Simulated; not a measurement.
# Ir: a line through an energy map

Aim: follow the energy of Ir (P6_3/mmc, No. 194; 2 atoms in the cell) along one coordinate, lattice constant a (and b), with the other held at lattice constant c = 4.459 Å.

This is Ir in the hcp structure; at room conditions it is fcc.

Computed with an electronic-structure code (DFT LDA, scalar-relativistic, plane waves, PAW, unless a step's input says otherwise).

### Step 1. The system as given

Symmetry: P6_3/mmc, No. 194, hexagonal system. The conventional cell has a = 2.705 Å, b = 2.705 Å, c = 4.386 Å, α = 90.00°, β = 90.00°, γ = 120.00°. Around Ir (site symmetry -6m2) lie 12 Ir at 2.69 to 2.71 Å.

Structure file:

```xyz
2
Lattice="2.7053 0.0000 0.0000 -1.3526 2.3428 0.0000 0.0000 0.0000 4.3862" Properties=species:S:1:pos:R:3 pbc="T T T"
Ir    1.3526    0.7809    3.2897
Ir    0.0000    1.5619    1.0966
```

It goes back to an entry of the Materials Project.

This cell was relaxed beforehand with the same method: volume 13.90 Å³/atom, gap on the mesh none (metal).

### Step 2. The scan

The energy is mapped over the lattice constants a and c of the conventional cell.

- lattice constant a (and b): 7 values from 2.516 to 2.895 Å
- lattice constant c: 7 values from 4.167 to 4.606 Å

Nothing else is relaxed (symmetry fixes all fractional coordinates). Energies count from the relaxed crystal. Points are written as (first, second).

### Step 3. The run at (2.516 Å, 4.459 Å)

input.yaml reads:

```yaml
crystal:
  lattice:
    - [2.5159, 0.0, 0.0]
    - [-1.25795, 2.1788333134, 0.0]
    - [0.0, 0.0, 4.4593]
  atoms:
    - { symbol: Ir, position: [0.6666666667, 0.3333333333, 0.75] }
    - { symbol: Ir, position: [0.3333333333, 0.6666666667, 0.25] }
basis:
  ecutwfc: 420
kpoints:
  mp_grid: { grid: [18, 18, 10] }
hamiltonian:
  xc: lda
scf:
  occupations: { method: gaussian, width: 0.15 }
output:
  forces: true
  stress: true
  eigenvalues: true
```

Started as:

```console
dft run input.yaml --threads 1 --pin off --max-ram 2048MiB --backend cpu --events-out ev --progress --plain --runs-dir out
```

Output, shortened:

```text
Warning: RAYON_NUM_THREADS=1 ignored (pool sized by the plan → 1); use --threads N
[...]
Pseudopotentials: kind: paw
Pseudopotential: Ir, paw, valence charge 17, recommended cutoff 420 eV (normal), Ir.paw
Functional definition: SPW92
[...]
Crystal: 2 atoms, lattice volume = 24.445 Å³
Basis set: ecut = 420 eV, 513 PW (Γ)
Bands: 21, of which v1, the nominal top of the filled ones, is band 17 counted from 1 (16 counted from 0)
Symmetry: 24 space group operations
Space group: P63/mmc (ITA 194), of the structure as read, at distance tolerance 2.9e-5 Å
k-points: 222 of 3240
[...]
SCF iter   1: F=—  HF=-23325.713297 eV  |F-HF|=—  |Δ(HF+E_count)|=         —  Δρ=9.31e-3  dr2=4.36e-3  ethr=1.77e-3  ⟨swp⟩=5.0  Hψ=19605  notcnv=0
[...]
SCF iter   6: F=-23325.714788 eV  HF=-23325.714788 eV  |F-HF|=2.55e-11  |Δ(HF+E_count)|=  5.82e-11  Δρ=7.36e-7  dr2=3.03e-11  ethr=7.21e-12  ⟨swp⟩=2.3  Hψ=14561  notcnv=0
[...]
SCF converged after 6 iterations
Free energy (F): -23325.714788 eV
[...]
E sigma→0 (E₀):  -23325.704650 eV
Entropy (-TS):   -0.020274 eV (-10.137 meV/atom)
Fermi energy:    30.542292 eV
[...]
--- Forces (eV/Å), atoms counted from 1 ---
  atom   1  Ir    -0.00000000    -0.00000000    -0.00000000
  atom   2  Ir    -0.00000000     0.00000000     0.00000000
[...]
--- Stress (GPa, compression-positive) ---
       96.724017       0.000000      -0.000000
        0.000000      96.724017      -0.000000
       -0.000000      -0.000000      33.802261
  P = ⅓ Tr σ = 75.7501 GPa (757.501 kbar)
--- Band table (eV; the first three rows and the last of 222) ---
  k-point 0: bands = ["-62.8622", "-62.7732", "-20.2288", "-19.1657", "-19.1312", "-19.1312", "-19.0197", "-19.0197", "17.7962", "20.5705", "24.6656", "25.8695", "25.8695", "26.4643", "26.4643", "28.6030", "28.6448", "28.6448", "31.1617", "31.1617", "37.8979"]
[...]
```

Run time: 4.8 s. Hardware: 1 thread of AMD EPYC 7R43 (Zen 3), shared host; peak memory 0.42 GiB.

On the map this point reads 464 meV/atom.

### Step 4. The run at (2.579 Å, 4.459 Å)

Changes to input.yaml since step 3:

```diff
@@ -2,4 +2,4 @@
   lattice:
-    - [2.5159, 0.0, 0.0]
-    - [-1.25795, 2.1788333134, 0.0]
+    - [2.579, 0.0, 0.0]
+    - [-1.2895, 2.2334795163, 0.0]
     - [0.0, 0.0, 4.4593]
@@ -20 +20,5 @@
   eigenvalues: true
+  write_density: true
+  write_potential: true
+  elf: true
+  volumetric_format: npy
```

Started as:

```console
dft run input.yaml --threads 1 --pin off --max-ram 2048MiB --backend cpu --events-out ev --progress --plain --runs-dir out
```

Output, shortened:

```text
Warning: RAYON_NUM_THREADS=1 ignored (pool sized by the plan → 1); use --threads N
[...]
[... 3 set-up lines as earlier in the session ...]
[...]
Crystal: 2 atoms, lattice volume = 25.686 Å³
Basis set: ecut = 420 eV, 513 PW (Γ)
Bands: 21, of which v1, the nominal top of the filled ones, is band 17 counted from 1 (16 counted from 0)
[... 1 set-up line as earlier in the session ...]
Space group: P63/mmc (ITA 194), of the structure as read, at distance tolerance 3.0e-5 Å
k-points: 222 of 3240
[...]
SCF iter   1: F=—  HF=-23326.283364 eV  |F-HF|=—  |Δ(HF+E_count)|=         —  Δρ=9.13e-3  dr2=4.60e-3  ethr=1.77e-3  ⟨swp⟩=4.8  Hψ=18591  notcnv=0
[...]
SCF iter   6: F=-23326.285127 eV  HF=-23326.285127 eV  |F-HF|=2.07e-10  |Δ(HF+E_count)|=   1.08e-8  Δρ=2.06e-6  dr2=6.02e-10  ethr=1.01e-10  ⟨swp⟩=6.2  Hψ=26456  notcnv=0
[...]
SCF converged after 6 iterations
Free energy (F): -23326.285127 eV
[...]
E sigma→0 (E₀):  -23326.274164 eV
Entropy (-TS):   -0.021927 eV (-10.963 meV/atom)
Fermi energy:    28.786511 eV
[...]
--- Forces (eV/Å), atoms counted from 1 ---
  atom   1  Ir     0.00000000    -0.00000000     0.00000000
  atom   2  Ir    -0.00000000     0.00000000     0.00000000
[...]
--- Stress (GPa, compression-positive) ---
       52.781524       0.000000       0.000000
        0.000000      52.781524       0.000000
        0.000000       0.000000      16.572157
  P = ⅓ Tr σ = 40.7117 GPa (407.117 kbar)
--- Band table (eV; the first three rows and the last of 222) ---
  k-point 0: bands = ["-64.4844", "-64.4049", "-21.7858", "-20.8541", "-20.8541", "-20.8283", "-20.7439", "-20.7439", "16.5458", "19.4149", "23.5511", "24.4084", "24.4084", "25.0165", "25.0165", "26.7419", "26.7419", "27.1752", "29.2777", "29.2777", "35.9522"]
[...]
```

It took 5.5 s on 1 thread of AMD EPYC 7R43 (Zen 3), shared host; peak memory 0.42 GiB.

Density in the ac plane at y = 0.333 (fractional), which holds Ir.

Ten even steps from ' ' (0.31 e/Å³) to '@' (9.03 e/Å³):
```
                  ....      
              ..------::..  
            ::==**####++--..
..        ..--**@@@@@@%%++::
..        ..==##@@@@@@@@**--
..        ..--**@@@@@@%%++::
            ::==**####**--..
              ..------::..  
                  ....      
                            
                            
                            
    ....                    
....::::..                  
....::::....                
....::....                  
    ....                    
                            
                            
                            
```
Columns run along a and rows up along c, over one cell in 14 and 20 even steps from the bottom left corner. Atoms in the plane (fractional): Ir at (0.67, 0.75).

ELF in the same plane.

Ten even steps from '0' (0.24) to '9' (0.68):
```
11001111222111
00110125677642
11110268999984
21211489866996
31221489623897
21221489866997
11110269999984
00110135777642
11001111222211
10001111000011
10000111100111
00111111111111
12332110111100
24554210111101
35654310111101
24554210111101
12332110111100
00111111111111
10000111100111
10001111000011
```
Columns run along a and rows up along c, over one cell in 14 and 20 even steps from the bottom left corner. Atoms in the plane (fractional): Ir at (0.67, 0.75).

Both are smooth fields of the valence electrons: close to the nuclei they are not physical.

That is 179 meV/atom from the zero.

### Step 5. Grid point (2.705 Å, 4.459 Å)

Changes to input.yaml since step 4:

```diff
@@ -2,4 +2,4 @@
   lattice:
-    - [2.579, 0.0, 0.0]
-    - [-1.2895, 2.2334795163, 0.0]
+    - [2.7052686553, 0.0, 0.0]
+    - [-1.3526343277, 2.3428313795, 0.0]
     - [0.0, 0.0, 4.4593]
@@ -20,5 +20 @@
   eigenvalues: true
-  write_density: true
-  write_potential: true
-  elf: true
-  volumetric_format: npy
```

Started as:

```console
dft run input.yaml --threads 1 --pin off --max-ram 2048MiB --backend cpu --events-out ev --progress --plain --runs-dir out
```

Output, shortened:

```text
Warning: RAYON_NUM_THREADS=1 ignored (pool sized by the plan → 1); use --threads N
[...]
[... 3 set-up lines as earlier in the session ...]
[...]
Crystal: 2 atoms, lattice volume = 28.263 Å³
Basis set: ecut = 420 eV, 549 PW (Γ)
Bands: 21, of which v1, the nominal top of the filled ones, is band 17 counted from 1 (16 counted from 0)
[... 2 set-up lines as earlier in the session ...]
k-points: 222 of 3240
[...]
SCF iter   1: F=—  HF=-23326.625603 eV  |F-HF|=—  |Δ(HF+E_count)|=         —  Δρ=9.44e-3  dr2=7.00e-3  ethr=1.77e-3  ⟨swp⟩=4.5  Hψ=17633  notcnv=0
[...]
SCF iter   6: F=-23326.626954 eV  HF=-23326.626954 eV  |F-HF|=4.37e-11  |Δ(HF+E_count)|=   3.51e-9  Δρ=9.62e-7  dr2=1.02e-10  ethr=3.53e-11  ⟨swp⟩=2.2  Hψ=14856  notcnv=0
[...]
SCF converged after 6 iterations
Free energy (F): -23326.626954 eV
[...]
E sigma→0 (E₀):  -23326.614811 eV
Entropy (-TS):   -0.024286 eV (-12.143 meV/atom)
Fermi energy:    25.609452 eV
[...]
--- Forces (eV/Å), atoms counted from 1 ---
  atom   1  Ir     0.00000000    -0.00000000     0.00000000
  atom   2  Ir    -0.00000000     0.00000000     0.00000000
[...]
--- Stress (GPa, compression-positive) ---
       -4.140539       0.000000       0.000000
        0.000000      -4.140539       0.000000
        0.000000       0.000000     -10.559639
  P = ⅓ Tr σ = -6.2802 GPa (-62.802 kbar)
--- Band table (eV; the first three rows and the last of 222) ---
  k-point 0: bands = ["-67.4296", "-67.3663", "-24.6213", "-23.9304", "-23.9304", "-23.8459", "-23.8241", "-23.8241", "14.3359", "17.3457", "21.4725", "21.7486", "21.7486", "22.3736", "22.3736", "23.3600", "23.3600", "24.6448", "25.9121", "25.9121", "32.4352"]
[...]
```

Run time: 4.4 s. Hardware: 1 thread of AMD EPYC 7R43 (Zen 3), shared host; peak memory 0.43 GiB.

On the map this point reads 8 meV/atom.

### Step 6. The run at (2.768 Å, 4.459 Å)

Changes to input.yaml since step 5:

```diff
@@ -2,4 +2,4 @@
   lattice:
-    - [2.7052686553, 0.0, 0.0]
-    - [-1.3526343277, 2.3428313795, 0.0]
+    - [2.7684, 0.0, 0.0]
+    - [-1.3842, 2.3975047278, 0.0]
     - [0.0, 0.0, 4.4593]
@@ -20 +20,5 @@
   eigenvalues: true
+  write_density: true
+  write_potential: true
+  elf: true
+  volumetric_format: npy
```

Started as:

```console
dft run input.yaml --threads 1 --pin off --max-ram 2048MiB --backend cpu --events-out ev --progress --plain --runs-dir out
```

Output:

```text
Warning: RAYON_NUM_THREADS=1 ignored (pool sized by the plan → 1); use --threads N
Engine: dft, x86_64-unknown-linux-gnu
[... 3 set-up lines as earlier in the session ...]
  exchange = slater_x
  correlation = pw_c
Crystal: 2 atoms, lattice volume = 29.597 Å³
Basis set: ecut = 420 eV, 579 PW (Γ)
Bands: 21, of which v1, the nominal top of the filled ones, is band 17 counted from 1 (16 counted from 0)
[... 1 set-up line as earlier in the session ...]
Space group: P63/mmc (ITA 194), of the structure as read, at distance tolerance 3.1e-5 Å
k-points: 222 of 3240
Non-local potential: Ir, projectors of the file, l = 0: 3, l = 1: 2, l = 2: 2, l = 3: 1
PAW form: soft (Blöchl's): semilocal exchange-correlation on the pseudo side does not see the compensation charge
PAW frozen core: Ir, regenerated for the run's functional, and the local potential with it (the file was generated under x = pbe(κ = 0.804, μ = 0.2195149727645171), c = pbe(β = 0.06672455060314922))
PAW one-centre angular grid: Ir, 590 points (default); XC on 64 Gauss nodes
Initial density: superposition of atomic densities (neutral atoms: chi_scale 0, normalization atom), corrected by the library's trained network
Initial wavefunctions: pseudopotential atomic-orbital guess
Functional: x = slater, c = lda
SCF iter   1: F=—  HF=-23326.513518 eV  |F-HF|=—  |Δ(HF+E_count)|=         —  Δρ=9.51e-3  dr2=8.64e-3  ethr=1.77e-3  ⟨swp⟩=4.4  Hψ=17410  notcnv=0
preconditioner: auto → none  [metal: Δε(μ)=0.014 eV  Ē_g=7.630 eV  σ=0.150 eV  W_gap=0.05  n_scr=8 (ndim 8)  ℏωp=29.0 eV  f_vac=0.000  D(μ)=2.33/eV (n_scr^D=22)  sad-step TF]
SCF iter   2: F=—  HF=-23326.514337 eV  |F-HF|=—  |Δ(HF+E_count)|=   8.20e-4  Δρ=5.40e-3  dr2=2.80e-3  ethr=2.54e-5  ⟨swp⟩=2.3  Hψ=7947  notcnv=0
SCF iter   3: F=—  HF=-23326.514364 eV  |F-HF|=—  |Δ(HF+E_count)|=   2.64e-5  Δρ=2.73e-4  dr2=9.16e-6  ethr=8.23e-6  ⟨swp⟩=2.0  Hψ=6295  notcnv=0
SCF iter   4: F=—  HF=-23326.514361 eV  |F-HF|=—  |Δ(HF+E_count)|=   3.13e-6  Δρ=6.86e-5  dr2=6.18e-7  ethr=2.69e-8  ⟨swp⟩=2.6  Hψ=8425  notcnv=0
iter 5 did not close the SCF: its close was put off for the readings that it lacked (scf_convergence_deferred on its scf_iter line)
SCF iter   5: F=-23326.514361 eV  HF=-23326.514361 eV  |F-HF|=3.63e-9  |Δ(HF+E_count)|=   4.10e-8  Δρ=9.81e-6  dr2=9.54e-9  ethr=1.82e-9  ⟨swp⟩=2.0  Hψ=6680  notcnv=0
SCF iter   6: F=-23326.514361 eV  HF=-23326.514361 eV  |F-HF|=1.49e-10  |Δ(HF+E_count)|=   2.30e-9  Δρ=1.61e-6  dr2=2.86e-10  ethr=2.81e-11  ⟨swp⟩=4.4  Hψ=25461  notcnv=0
SCF 1 converged in 6 iterations: F = -23326.514361 eV  dr2 = 2.86e-10
SCF converged after 6 iterations
Free energy (F): -23326.514361 eV
Harris-Foulkes:  -23326.514361 eV  (|F-HF|=1.49e-10)
Internal energy: -23326.488134 eV  (E = F + TS)
E sigma→0 (E₀):  -23326.501247 eV
Entropy (-TS):   -0.026227 eV (-13.113 meV/atom)
Fermi energy:    24.164549 eV
--- Per-component energies (eV) ---
  E_band       = -218.499781
  E_kinetic    = 1243.618670
  E_local      = -2246.927936  (includes V_loc(G=0)·N_el)
  E_nonlocal   = 159.207053
  E_hartree    = 849.822210
  E_xc         = -531.561839
  E_vxc        = -598.098996  (∫ρ·V_xc dr)
  E_paw        = -17906.126897  (= ΣΔE_a)
  E_vpaw       = -475.942961  (= ΣTr[D̂ρ^β])
  E_aug_tail   = 0.000088  (compensation charges beyond the density's cutoff)
  E_ewald      = -4895.342686
  E_core_change = 0.823204  (= ΣΔE_core)
  E_smearing   = -0.026227  (= −TS)
  E_closure    = -0.000000  (closes the sum)
  Σ components = -23326.514361   (vs F -23326.514361, Δ=0.00e0)
--- Forces (eV/Å), atoms counted from 1 ---
  atom   1  Ir     0.00000000    -0.00000000     0.00000000
  atom   2  Ir     0.00000000     0.00000000     0.00000000
  max |Σ_I F_I| component: 3.70e-17 eV/Å
--- Stress (GPa, compression-positive) ---
      -21.891744       0.000000       0.000000
        0.000000     -21.891744       0.000000
        0.000000       0.000000     -20.328349
  P = ⅓ Tr σ = -21.3706 GPa (-213.706 kbar)
--- Band table (eV; the first three rows and the last of 222) ---
  k-point 0: bands = ["-68.7616", "-68.7051", "-25.9074", "-25.3046", "-25.3046", "-25.2101", "-25.2009", "-25.2009", "13.3556", "16.4137", "20.5028", "20.5387", "20.5387", "21.1676", "21.1676", "21.8583", "21.8583", "23.5215", "24.4087", "24.4087", "30.8516"]
  k-point 1: bands = ["-68.7602", "-68.7065", "-25.8909", "-25.3021", "-25.3021", "-25.2278", "-25.2035", "-25.2035", "13.4656", "16.4192", "20.4509", "20.4830", "20.4830", "21.1091", "21.1091", "21.9991", "21.9991", "23.0868", "24.4078", "24.4078", "31.4525"]
  k-point 2: bands = ["-68.7562", "-68.7105", "-25.8431", "-25.2948", "-25.2948", "-25.2791", "-25.2109", "-25.2109", "13.7869", "16.4146", "20.3108", "20.3808", "20.3808", "20.9552", "20.9552", "22.1177", "22.3482", "22.3482", "24.3802", "24.3802", "32.9313"]
  k-point 221: bands = ["-68.6962", "-68.6962", "-25.7510", "-25.7510", "-25.5954", "-25.5954", "-25.3333", "-25.3333", "18.1827", "18.1827", "19.0251", "19.0251", "20.2431", "20.2431", "21.9101", "21.9101", "24.4174", "24.4174", "30.9949", "30.9949", "31.4976"]
```

Run time: 9 s. Hardware: 1 thread of AMD EPYC 7R43 (Zen 3), shared host; peak memory 0.42 GiB.

Density in the ac plane at y = 0.333 (fractional), which holds Ir.

Values in e/Å³, 12 rows by 8 columns:
```
0.46 0.31 0.33 0.60 1.39 2.39 2.13 1.06
0.86 0.41 0.49 1.47 4.90 7.59 7.00 3.56
1.18 0.48 0.59 2.16 6.89 8.95 8.66 5.17
0.86 0.41 0.49 1.46 4.84 7.49 6.91 3.52
0.47 0.31 0.34 0.62 1.48 2.52 2.25 1.12
0.35 0.31 0.32 0.37 0.46 0.54 0.52 0.43
0.47 0.57 0.55 0.44 0.35 0.31 0.32 0.36
0.86 1.37 1.28 0.75 0.41 0.31 0.33 0.47
1.18 2.07 1.91 1.00 0.47 0.33 0.35 0.56
0.86 1.38 1.29 0.75 0.41 0.31 0.33 0.48
0.46 0.55 0.54 0.43 0.34 0.31 0.31 0.36
0.34 0.31 0.31 0.36 0.44 0.51 0.49 0.41
```
Columns run along a and rows up along c, over one cell in 8 and 12 even steps from the bottom left corner. Atoms in the plane (fractional): Ir at (0.67, 0.75).

ELF in the same plane.

Ten even steps from '0' (0.24) to '9' (0.68):
```
10001111222111
00110025677641
10110258999974
21211379866996
31221489723897
21211389866996
10110259999984
00110025777641
10001111222211
10001111000011
10000111000111
00000011100110
12222100000000
24543210000001
34554210000001
24443210000001
12222100000000
00000011100111
10000111000111
10001110000011
```
Columns run along a and rows up along c, over one cell in 14 and 20 even steps from the bottom left corner. Atoms in the plane (fractional): Ir at (0.67, 0.75).

Both are smooth fields of the valence electrons: close to the nuclei they are not physical.

That is 64 meV/atom from the zero.

### Step 7. Point (2.895 Å, 4.459 Å)

Changes to input.yaml since step 6:

```diff
@@ -2,4 +2,4 @@
   lattice:
-    - [2.7684, 0.0, 0.0]
-    - [-1.3842, 2.3975047278, 0.0]
+    - [2.8946, 0.0, 0.0]
+    - [-1.4473, 2.5067971338, 0.0]
     - [0.0, 0.0, 4.4593]
@@ -20,5 +20 @@
   eigenvalues: true
-  write_density: true
-  write_potential: true
-  elf: true
-  volumetric_format: npy
```

Started as:

```console
dft run input.yaml --threads 1 --pin off --max-ram 2048MiB --backend cpu --events-out ev --progress --plain --runs-dir out
```

Output, shortened:

```text
Warning: RAYON_NUM_THREADS=1 ignored (pool sized by the plan → 1); use --threads N
[...]
[... 3 set-up lines as earlier in the session ...]
[...]
Crystal: 2 atoms, lattice volume = 32.357 Å³
Basis set: ecut = 420 eV, 627 PW (Γ)
Bands: 21, of which v1, the nominal top of the filled ones, is band 17 counted from 1 (16 counted from 0)
[... 1 set-up line as earlier in the session ...]
Space group: P63/mmc (ITA 194), of the structure as read, at distance tolerance 3.2e-5 Å
k-points: 222 of 3240
[...]
SCF iter   1: F=—  HF=-23325.929435 eV  |F-HF|=—  |Δ(HF+E_count)|=         —  Δρ=9.53e-3  dr2=1.21e-2  ethr=1.77e-3  ⟨swp⟩=4.3  Hψ=17270  notcnv=0
[...]
SCF iter   6: F=-23325.929063 eV  HF=-23325.929063 eV  |F-HF|=6.80e-10  |Δ(HF+E_count)|=   1.82e-9  Δρ=3.05e-6  dr2=1.20e-9  ethr=4.64e-11  ⟨swp⟩=1.2  Hψ=14538  notcnv=0
[...]
SCF converged after 6 iterations
Free energy (F): -23325.929063 eV
[...]
E sigma→0 (E₀):  -23325.910551 eV
Entropy (-TS):   -0.037025 eV (-18.512 meV/atom)
Fermi energy:    21.526292 eV
[...]
--- Forces (eV/Å), atoms counted from 1 ---
  atom   1  Ir     0.00000000    -0.00000000     0.00000000
  atom   2  Ir     0.00000000     0.00000000     0.00000000
[...]
--- Stress (GPa, compression-positive) ---
      -43.147049       0.000000       0.000000
       -0.000000     -43.147049       0.000000
        0.000000       0.000000     -34.667617
  P = ⅓ Tr σ = -40.3206 GPa (-403.206 kbar)
--- Band table (eV; the first three rows and the last of 222) ---
  k-point 0: bands = ["-71.1722", "-71.1274", "-28.2433", "-27.7709", "-27.7709", "-27.6801", "-27.6732", "-27.6732", "11.6027", "14.7202", "18.3342", "18.3342", "18.6898", "18.9626", "18.9626", "19.1799", "19.1799", "21.5137", "21.7083", "21.7083", "27.9981"]
[...]
```

It took 7.7 s on 1 thread of AMD EPYC 7R43 (Zen 3), shared host; peak memory 0.43 GiB.

Energy on the map's scale: 357 meV/atom.

### Step 8. What came out

| lattice constant a (and b) (Å) | step | energy (meV/atom) | slope (meV/atom per Å) | pressure (GPa) |
| --- | --- | --- | --- | --- |
| 2.516 | 3 | 464 | −5866 | 76 |
| 2.579 | 4 | 179 | −3281 | 41 |
| 2.642 | – | 38 | −1279 | 14 |
| 2.705 | 5 | 8 | 270 | −6 |
| 2.768 | 6 | 64 | 1461 | −21 |
| 2.832 | – | 186 | 2361 | −32 |
| 2.895 | 7 | 357 | 3010 | −40 |

Energies count from the relaxed crystal. Rows without a step come from runs not printed here or follow by symmetry. Slopes come from the forces (and the stress, where the cell changes), not from differences of energies.

The lowest point of the line is at 2.705 Å, 8 meV/atom from the zero. Energies and slopes round the minimum, fitted together, put the minimum at 2.6929 Å, with a curvature of about 23000 meV/atom per Å². The highest point computed, at 2.516 Å, lies 456 meV/atom above the lowest. This is one cut through a surface in two coordinates; the map's lowest point lies off it. Spin-orbit coupling is left out for Ir.
